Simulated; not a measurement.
# C₂H₅AlO: single points with varied inputs

How do the results and run time of C₂H₅AlO respond when the settings are drawn wide?

The runs use an electronic-structure code, Gaussian basis; the settings change from run to run.

**1. The relaxed structure**

An earlier PBE0-D4 in a triple-zeta def2 set relaxation fixed the geometry.

9 atoms, charge 0, spin multiplicity 1.

Atoms are counted from 1 here; the program's logs count them from 0.

Bond lengths: Al1–C2 1.947 Å, Al1–O4 1.966 Å, Al1–H5 1.581 Å, Al1–H6 1.585 Å, C2–C3 1.463 Å, C2–O4 1.563 Å, C2–H7 1.086 Å, C3–O4 1.438 Å, C3–H8 1.086 Å, C3–H9 1.088 Å. Angles: C2–Al1–O4 47.1°, C2–Al1–H5 119.0°, C2–Al1–H6 115.5°, O4–Al1–H5 111.5°, O4–Al1–H6 109.2°, H5–Al1–H6 125.2°, Al1–C2–C3 100.3°, Al1–C2–O4 67.1°, Al1–C2–H7 134.5°, C3–C2–O4 56.6°, C3–C2–H7 115.6°, O4–C2–H7 109.8°, C2–C3–O4 65.2°, C2–C3–H8 119.7°, C2–C3–H9 120.0°, O4–C3–H8 111.8°, O4–C3–H9 114.3°, H8–C3–H9 115.0° and more.

**2. HSE06/aug-cc-pVDZ**

Options: atoms shaken by 0.08 Å, D3(BJ) with three-body dispersion, the search for lower states set to full.

Contents of in.yaml:

```yaml
crystal:
  periodic: [false, false, false]
  atoms:
    - {symbol: Al, position_ang: [-0.309842, 1.213329, -0.610652]}
    - {symbol: C, position_ang: [-0.526810, -0.650708, -0.369359]}
    - {symbol: C, position_ang: [0.517600, -0.878029, 0.652715]}
    - {symbol: O, position_ang: [0.877059, -0.195210, -0.391035]}
    - {symbol: H, position_ang: [-0.545904, 1.817654, -1.836320]}
    - {symbol: H, position_ang: [-0.306783, 2.060842, 0.920997]}
    - {symbol: H, position_ang: [-0.773340, -1.362774, -1.012388]}
    - {symbol: H, position_ang: [0.870866, -1.882569, 0.690712]}
    - {symbol: H, position_ang: [0.364778, -0.455493, 1.660552]}
basis:
  gaussian: {orbitals: aug-cc-pVDZ}
hamiltonian: {xc: {name: HSE06}, dispersion: d3bjatm}
scf: {lower_state_search: full}
```

On the command line:

```
> dft run in.yaml --threads 2 --pin off --events-out ev --progress --plain --max-ram 4352MiB
```

The program printed:

```text
Functional definition: HSE06
  name "HSE06"
  cite "Heyd, Scuseria & Ernzerhof, J. Chem. Phys. 118, 8207 (2003) doi:10.1063/1.1564060"
  cite "Krukau, Vydrov, Izmaylov & Scuseria, J. Chem. Phys. 125, 224106 (2006) doi:10.1063/1.2404663"
  cite "Heyd & Scuseria, J. Chem. Phys. 120, 7274 (2004) doi:10.1063/1.1668634"
  cite "Ernzerhof & Perdew, J. Chem. Phys. 109, 3313 (1998) doi:10.1063/1.476928"
  cite "Perdew, Burke & Ernzerhof, Phys. Rev. Lett. 77, 3865 (1996) doi:10.1103/PhysRevLett.77.3865"
  parent pbe
  parameter a = 0.25
  parameter omega = 0.11/bohr
  # The whole range is PBE's own exchange, as in plane waves. The composition of these papers is wPBEh.
  exchange = pbe_x - a*pbe_x_sr(omega) + a*exact_x_sr(omega)
  correlation = pbe_c
1308 factors; their error is unknown
209 factors; integrals over basis functions are off by at most 8.9e-7 eV
mean field evaluation 1: about -10781.8592 eV, gradient 5.1e1 eV
mean field evaluation 2: about -10775.7731 eV, gradient 7.2e1 eV
mean field evaluation 4: about -10788.1337 eV, gradient 6.1e0 eV
mean field evaluation 8: about -10788.2460 eV, gradient 2.2e-1 eV
mean field evaluation 16: about -10781.9036 eV, gradient 5.1e1 eV
mean field -10788.24608087 eV, -396.4607309363 hartree, gradient 2.7e-5 eV, S^2 0.000000; 0 other end points of the search recorded, 0 dependent functions left out
reference -10788.24615913 eV, -396.4607338120 hartree; 19, 19 occupied and 122, 122 virtual orbitals, 1308 factors
Total energy: -10788.34768265 eV, -396.4644647328 hartree
```

Wall time 2.5 s (2 threads of Arm Neoverse V2, shared host); peak memory 0.25 GiB.

**3. r2SCAN0/def2-mTZVP**

Options: charge -1, multiplicity 2, D3(BJ) with three-body dispersion.

Contents of in.yaml:

```yaml
crystal:
  periodic: [false, false, false]
  atoms:
    - {symbol: Al, position_ang: [-0.418691, 1.301715, -0.428598]}
    - {symbol: C, position_ang: [-0.587656, -0.632975, -0.289916]}
    - {symbol: C, position_ang: [0.458489, -0.916375, 0.693115]}
    - {symbol: O, position_ang: [0.893820, -0.161442, -0.450310]}
    - {symbol: H, position_ang: [-0.552200, 1.982299, -1.849799]}
    - {symbol: H, position_ang: [-0.312082, 2.078540, 0.949335]}
    - {symbol: H, position_ang: [-0.797852, -1.431256, -0.996284]}
    - {symbol: H, position_ang: [0.916321, -1.901209, 0.724281]}
    - {symbol: H, position_ang: [0.488452, -0.365498, 1.631173]}
basis:
  gaussian: {orbitals: def2-mTZVP}
total_charge: -1
magnetization: {spin_polarized: true, initial_magnetization: 1}
hamiltonian: {xc: {name: r2SCAN0}, dispersion: d3bjatm}
```

Launched as before.

The program printed (excerpt; [...] marks lines left out):

```text
Functional definition: r2SCAN0
  name "r2SCAN0"
  cite "Bursch, Neugebauer, Ehlert & Grimme, J. Chem. Phys. 156, 134105 (2022) doi:10.1063/5.0086040"
  cite "Furness, Kaplan, Ning, Perdew & Sun, J. Phys. Chem. Lett. 11, 8208 (2020) doi:10.1021/acs.jpclett.0c02405"
  cite "Furness, Kaplan, Ning, Perdew & Sun, J. Phys. Chem. Lett. 11, 9248 (2020) doi:10.1021/acs.jpclett.0c03077"
  parent r2scan
[...]
991 factors; their error is unknown
[...]
mean field -10794.08265121 eV, -396.6752209401 hartree, gradient 4.3e-5 eV, S^2 0.757047; 2 other end points of the search recorded, 0 dependent functions left out
reference -10794.08266438 eV, -396.6752214240 hartree; 20, 19 occupied and 79, 80 virtual orbitals, 991 factors
Total energy: -10794.12968040 eV, -396.6769492309 hartree
```

It took 5.5 s on 2 threads of Arm Neoverse V2, shared host; peak memory 0.28 GiB.

⟨S²⟩ 0.757.

**4. BHLYP/aug-cc-pVDZ**

This run has finite nuclei.

in.yaml, as its differences from that of step 3:

```diff
@@ -13,5 +13,4 @@
 basis:
-  gaussian: {orbitals: def2-mTZVP}
-total_charge: -1
-magnetization: {spin_polarized: true, initial_magnetization: 1}
-hamiltonian: {xc: {name: r2SCAN0}, dispersion: d3bjatm}
+  gaussian: {orbitals: aug-cc-pVDZ, nuclear_model: gaussian}
+hamiltonian: {xc: {name: BHLYP}}
+output: {forces: true}
```

The command is unchanged.

The program printed (excerpt; [...] marks lines left out):

```text
Functional definition: BHLYP
  name "BHLYP"
  cite "Becke, J. Chem. Phys. 98, 1372 (1993) doi:10.1063/1.464304"
  cite "Becke, Phys. Rev. A 38, 3098 (1988) doi:10.1103/PhysRevA.38.3098"
  cite "Lee, Yang & Parr, Phys. Rev. B 37, 785 (1988) doi:10.1103/PhysRevB.37.785"
[...]
1387 factors; integrals over basis functions are off by at most 4.3e-4 eV
[...]
mean field -10795.61136031 eV, -396.7313999632 hartree, gradient 2.8e-5 eV, S^2 0.000000; 0 other end points of the search recorded, 0 dependent functions left out
[...]
reference -10795.61157531 eV, -396.7314078642 hartree; 19, 19 occupied and 122, 122 virtual orbitals, 1387 factors
Total energy: -10795.61157531 eV, -396.7314078642 hartree
Atom 0 at    -0.418691     1.301715    -0.428598 Å, force    -0.052006     0.367544    -0.080689 eV/Å
Atom 1 at    -0.587656    -0.632975    -0.289916 Å, force    -0.140258    -0.224653     0.027821 eV/Å
Atom 2 at     0.458489    -0.916375     0.693115 Å, force    -0.012519    -0.126752     0.100967 eV/Å
Atom 3 at     0.893820    -0.161442    -0.450310 Å, force     0.230792    -0.001549     0.002210 eV/Å
Atom 4 at    -0.552200     1.982299    -1.849799 Å, force    -0.009674    -0.041963     0.109528 eV/Å
Atom 5 at    -0.312082     2.078540     0.949335 Å, force    -0.023639    -0.047091    -0.105292 eV/Å
Atom 6 at    -0.797852    -1.431256    -0.996284 Å, force     0.011556     0.052326     0.041947 eV/Å
Atom 7 at     0.916321    -1.901209     0.724281 Å, force    -0.030939     0.079338    -0.004829 eV/Å
Atom 8 at     0.488452    -0.365498     1.631173 Å, force     0.026688    -0.057201    -0.091664 eV/Å
Dipole moment:    -0.047921    -0.434361     0.204857 e Å
```

Run time: 3.4 s. Hardware: 2 threads of Arm Neoverse V2, shared host; peak memory 0.33 GiB.

Largest force 0.380 eV/Å, dipole 2.32 D.

**5. B2PLYP/pcseg-2**

Set apart from the defaults: high accuracy.

in.yaml, as its differences from that of step 4:

```diff
@@ -13,4 +13,5 @@
 basis:
-  gaussian: {orbitals: aug-cc-pVDZ, nuclear_model: gaussian}
-hamiltonian: {xc: {name: BHLYP}}
+  gaussian: {orbitals: pcseg-2}
+hamiltonian: {xc: {name: B2PLYP}}
+accuracy: high
 output: {forces: true}
```

Launched as before.

The program printed (excerpt; [...] marks lines left out):

```text
Functional definition: B2PLYP
  name "B2PLYP"
  cite "Grimme, J. Chem. Phys. 124, 034108 (2006) doi:10.1063/1.2148954"
  cite "Becke, Phys. Rev. A 38, 3098 (1988) doi:10.1103/PhysRevA.38.3098"
  cite "Lee, Yang & Parr, Phys. Rev. B 37, 785 (1988) doi:10.1103/PhysRevB.37.785"
[...]
3595 factors; integrals over basis functions are off by at most 3.8e-9 eV
[...]
mean field -10787.18000327 eV, -396.4215533070 hartree, gradient 1.9e-8 eV, S^2 0.000000; 0 other end points of the search recorded, 0 dependent functions left out
8 core orbitals not correlated: weight in the atoms' cores, before any rotation towards them, 1.000 or more for the frozen orbitals, at most 0.000 for the correlated occupied ones
reference -10787.18003120 eV, -396.4215543332 hartree; 11, 11 occupied and 175, 175 virtual orbitals, 3595 factors
second order -21.40774907 eV of doubles, -0.00000000 eV of singles
[...]
Total energy: -10792.96012345 eV, -396.6339688055 hartree
Atom 0 at    -0.418691     1.301715    -0.428598 Å, force    -0.000946     0.193194    -0.044150 eV/Å
Atom 1 at    -0.587656    -0.632975    -0.289916 Å, force    -0.513279    -0.238550    -0.095666 eV/Å
Atom 2 at     0.458489    -0.916375     0.693115 Å, force     0.027907    -0.324883     0.484464 eV/Å
Atom 3 at     0.893820    -0.161442    -0.450310 Å, force     0.527378     0.321240    -0.312811 eV/Å
Atom 4 at    -0.552200     1.982299    -1.849799 Å, force     0.006124    -0.053086     0.143717 eV/Å
Atom 5 at    -0.312082     2.078540     0.949335 Å, force    -0.021569    -0.061136    -0.142916 eV/Å
Atom 6 at    -0.797852    -1.431256    -0.996284 Å, force     0.030961     0.109772     0.105479 eV/Å
Atom 7 at     0.916321    -1.901209     0.724281 Å, force    -0.061688     0.156502     0.002874 eV/Å
Atom 8 at     0.488452    -0.365498     1.631173 Å, force     0.005111    -0.103053    -0.140991 eV/Å
Dipole moment:    -0.024192    -0.433032     0.199659 e Å
```

Wall time 42 s (2 threads of Arm Neoverse V2, shared host); peak memory 1.1 GiB.

Largest force 0.692 eV/Å, dipole 2.29 D.

**6. wB97X-V/aug-cc-pVTZ**

Options: density fitting with def2-universal-jkfit.

in.yaml, as its differences from that of step 5:

```diff
@@ -13,5 +13,3 @@
 basis:
-  gaussian: {orbitals: pcseg-2}
-hamiltonian: {xc: {name: B2PLYP}}
-accuracy: high
-output: {forces: true}
+  gaussian: {orbitals: aug-cc-pVTZ, fitting: {mean_field: def2-universal-jkfit}}
+hamiltonian: {xc: {name: wB97X-V}}
```

Launched as before.

The program printed (excerpt; [...] marks lines left out):

```text
Functional definition: wB97X-V
  name "wB97X-V"
  cite "Mardirossian & Head-Gordon, Phys. Chem. Chem. Phys. 16, 9904 (2014) doi:10.1039/C3CP54374A"
  cite "Becke, J. Chem. Phys. 107, 8554 (1997) doi:10.1063/1.475007"
  cite "Vydrov & Van Voorhis, J. Chem. Phys. 133, 244103 (2010) doi:10.1063/1.3521275"
[...]
      + integral(e_c_pw_opposite_spin*poly(b97_u_opposite, cos0, cos1)) + vv10(b, c)
445 factors; integrals over basis functions are off by at most 1.1e0 eV
445 factors; integrals over basis functions are off by at most 6.0e-3 eV
[...]
mean field -10797.18461710 eV, -396.7892160837 hartree, gradient 3.8e-5 eV, S^2 0.000000; 0 other end points of the search recorded, 0 dependent functions left out
reference -10797.18461417 eV, -396.7892159762 hartree; 19, 19 occupied and 284, 284 virtual orbitals, 445 factors
Total energy: -10797.18461417 eV, -396.7892159762 hartree
```

It took 12 s on 2 threads of Arm Neoverse V2, shared host; peak memory 0.78 GiB.

**7. wB97X-V/def2-SVPD**

This run has density fitting with cc-pVTZ-jkfit, the search for lower states set to full.

in.yaml, as its differences from that of step 6:

```diff
@@ -13,3 +13,4 @@
 basis:
-  gaussian: {orbitals: aug-cc-pVTZ, fitting: {mean_field: def2-universal-jkfit}}
+  gaussian: {orbitals: def2-SVPD, fitting: {mean_field: cc-pVTZ-jkfit}}
 hamiltonian: {xc: {name: wB97X-V}}
+scf: {lower_state_search: full}
```

Launched as before.

The program printed (excerpt; [...] marks lines left out):

```text
Functional definition: wB97X-V
  name "wB97X-V"
  cite "Mardirossian & Head-Gordon, Phys. Chem. Chem. Phys. 16, 9904 (2014) doi:10.1039/C3CP54374A"
  cite "Becke, J. Chem. Phys. 107, 8554 (1997) doi:10.1063/1.475007"
  cite "Vydrov & Van Voorhis, J. Chem. Phys. 133, 244103 (2010) doi:10.1063/1.3521275"
[...]
      + integral(e_c_pw_opposite_spin*poly(b97_u_opposite, cos0, cos1)) + vv10(b, c)
508 factors; integrals over basis functions are off by at most 1.3e-1 eV
508 factors; integrals over basis functions are off by at most 1.0e-4 eV
[...]
mean field -10790.39480931 eV, -396.5396952497 hartree, gradient 3.4e-5 eV, S^2 0.000000; 0 other end points of the search recorded, 0 dependent functions left out
reference -10790.39480685 eV, -396.5396951594 hartree; 19, 19 occupied and 108, 108 virtual orbitals, 508 factors
Total energy: -10790.39480685 eV, -396.5396951594 hartree
```

Run time: 5.5 s. Hardware: 2 threads of Arm Neoverse V2, shared host; peak memory 0.28 GiB.

**8. RPA/aug-pcseg-2**

Set apart from the defaults: multiplicity 3.

in.yaml, as its differences from that of step 7:

```diff
@@ -13,4 +13,5 @@
 basis:
-  gaussian: {orbitals: def2-SVPD, fitting: {mean_field: cc-pVTZ-jkfit}}
-hamiltonian: {xc: {name: wB97X-V}}
-scf: {lower_state_search: full}
+  gaussian: {orbitals: aug-pcseg-2}
+magnetization: {spin_polarized: true, initial_magnetization: 2}
+hamiltonian: {xc: {name: PBE0}}
+correlation: {method: rpa}
```

Launched as before.

The program printed (excerpt; [...] marks lines left out):

```text
Functional definition: PBE0
  name "PBE0"
  cite "Adamo & Barone, J. Chem. Phys. 110, 6158 (1999) doi:10.1063/1.478522"
  cite "Perdew, Burke & Ernzerhof, Phys. Rev. Lett. 77, 3865 (1996) doi:10.1103/PhysRevLett.77.3865"
  parent pbe
[...]
1861 factors; integrals over basis functions are off by at most 7.5e-4 eV
[...]
mean field -10786.20065290 eV, -396.3855628446 hartree, gradient 4.4e-6 eV, S^2 2.007565; 4 other end points of the search recorded, 0 dependent functions left out
8 core orbitals not correlated: weight in the atoms' cores, before any rotation towards them, 1.000 or more for the frozen orbitals, at most 0.000 for the correlated occupied ones
reference -10753.49549301 eV, -395.1836703872 hartree; 12, 10 occupied and 283, 285 virtual orbitals, 1861 factors
Total energy: -10780.32944484 eV, -396.1697999280 hartree
```

It took 52 s on 2 threads of Arm Neoverse V2, shared host; peak memory 1.8 GiB.

⟨S²⟩ 2.008.

**9. RPA/def2-TZVPD**

Options: charge -1, multiplicity 2, coordinates scaled by 1.05, high accuracy, the search for lower states set to light.

Contents of in.yaml:

```yaml
crystal:
  periodic: [false, false, false]
  atoms:
    - {symbol: Al, position_ang: [-0.439625, 1.366800, -0.450028]}
    - {symbol: C, position_ang: [-0.617039, -0.664624, -0.304412]}
    - {symbol: C, position_ang: [0.481414, -0.962194, 0.727771]}
    - {symbol: O, position_ang: [0.938511, -0.169514, -0.472825]}
    - {symbol: H, position_ang: [-0.579810, 2.081414, -1.942288]}
    - {symbol: H, position_ang: [-0.327686, 2.182467, 0.996802]}
    - {symbol: H, position_ang: [-0.837744, -1.502819, -1.046098]}
    - {symbol: H, position_ang: [0.962137, -1.996269, 0.760495]}
    - {symbol: H, position_ang: [0.512875, -0.383773, 1.712732]}
basis:
  gaussian: {orbitals: def2-TZVPD}
total_charge: -1
magnetization: {spin_polarized: true, initial_magnetization: 1}
hamiltonian: {xc: {name: PBE0}}
correlation: {method: rpa}
accuracy: high
scf: {lower_state_search: light}
```

Same command.

The program printed (excerpt; [...] marks lines left out):

```text
Functional definition: PBE0
  name "PBE0"
  cite "Adamo & Barone, J. Chem. Phys. 110, 6158 (1999) doi:10.1063/1.478522"
  cite "Perdew, Burke & Ernzerhof, Phys. Rev. Lett. 77, 3865 (1996) doi:10.1103/PhysRevLett.77.3865"
  parent pbe
[...]
3442 factors; integrals over basis functions are off by at most 3.8e-9 eV
[...]
mean field -10790.42466654 eV, -396.5407924828 hartree, gradient 8.4e-8 eV, S^2 0.753463; 8 other end points of the search recorded, 0 dependent functions left out
8 core orbitals not correlated: weight in the atoms' cores, before any rotation towards them, 1.000 or more for the frozen orbitals, at most 0.000 for the correlated occupied ones
reference -10757.10991428 eV, -395.3164979187 hartree; 12, 11 occupied and 182, 183 virtual orbitals, 3442 factors
Total energy: -10784.70640239 eV, -396.3306501513 hartree
```

Wall time 63 s (2 threads of Arm Neoverse V2, shared host); peak memory 1.7 GiB.

⟨S²⟩ 0.753.

**10. wB97/cc-pVTZ-DK**

This run has a point charge of -1.00 e beside it, the search for lower states set to full.

Contents of in.yaml:

```yaml
crystal:
  periodic: [false, false, false]
  atoms:
    - {symbol: Al, position_ang: [-0.418691, 1.301715, -0.428598]}
    - {symbol: C, position_ang: [-0.587656, -0.632975, -0.289916]}
    - {symbol: C, position_ang: [0.458489, -0.916375, 0.693115]}
    - {symbol: O, position_ang: [0.893820, -0.161442, -0.450310]}
    - {symbol: H, position_ang: [-0.552200, 1.982299, -1.849799]}
    - {symbol: H, position_ang: [-0.312082, 2.078540, 0.949335]}
    - {symbol: H, position_ang: [-0.797852, -1.431256, -0.996284]}
    - {symbol: H, position_ang: [0.916321, -1.901209, 0.724281]}
    - {symbol: H, position_ang: [0.488452, -0.365498, 1.631173]}
basis:
  gaussian: {orbitals: cc-pVTZ-DK, point_charges: [{charge: -1.00, position_ang: [4.602, -0.660, -0.590]}]}
hamiltonian: {xc: {name: wB97}}
scf: {lower_state_search: full}
```

Launched as before.

The program printed (excerpt; [...] marks lines left out):

```text
Functional definition: wB97
  name "wB97"
  cite "Chai & Head-Gordon, J. Chem. Phys. 128, 084106 (2008) doi:10.1063/1.2834918"
  cite "Becke, J. Chem. Phys. 107, 8554 (1997) doi:10.1063/1.475007"
[...]
  # The coefficients of nought are those of the uniform gas.
[...]
      + integral(e_c_pw_opposite_spin*poly(b97_u_opposite, 1, cos1, cos2, cos3, cos4))
1067 factors; their error is unknown
363 factors; integrals over basis functions are off by at most 2.8e-5 eV
[...]
mean field -10812.82964301 eV, -397.3641601813 hartree, gradient 3.6e-5 eV, S^2 0.000000; 0 other end points of the search recorded, 0 dependent functions left out
reference -10812.82963136 eV, -397.3641597535 hartree; 19, 19 occupied and 175, 175 virtual orbitals, 1067 factors
Total energy: -10812.82963136 eV, -397.3641597535 hartree
Relativity: scalar
```

Run time: 6.5 s. Hardware: 2 threads of Arm Neoverse V2, shared host; peak memory 0.33 GiB.

**11. The runs in one table**

```csv
level,charge,multiplicity,geometry,functions,energy (eV),time
HSE06/aug-cc-pVDZ,0,1,shaken,141,-10788.348,2.5 s
r2SCAN0/def2-mTZVP,-1,2,relaxed,99,-10794.130,5.5 s
BHLYP/aug-cc-pVDZ,0,1,relaxed,141,-10795.612,3.4 s
B2PLYP/pcseg-2,0,1,relaxed,194,-10792.960,42 s
wB97X-V/aug-cc-pVTZ,0,1,relaxed,303,-10797.185,12 s
wB97X-V/def2-SVPD,0,1,relaxed,127,-10790.395,5.5 s
RPA/aug-pcseg-2,0,3,relaxed,303,-10780.329,52 s
RPA/def2-TZVPD,-1,2,scaled,202,-10784.706,63 s
wB97/cc-pVTZ-DK,0,1,"relaxed, point charge",194,-10812.830,6.5 s
```

**12. What came out**

| quantity | value |
| --- | --- |
| runs | 9 |
| quickest | HSE06/aug-cc-pVDZ, 2.5 s |
| slowest | RPA/def2-TZVPD, 63 s |
| spread of total energies, same state and geometry | 6.8 eV |
| dipole, same state and geometry | 2.29 to 2.32 D |

Run time spans a factor of 25, from HSE06/aug-cc-pVDZ to RPA/def2-TZVPD. The jobs differ in tasks and options as well as level. The totals spread over 7 eV; they can't be compared across methods or bases. At the PBE0-D4/def2-TZVP geometry and in the same state, runs without warnings or point charges leave forces up to 0.69 eV/Å (B2PLYP/pcseg-2).
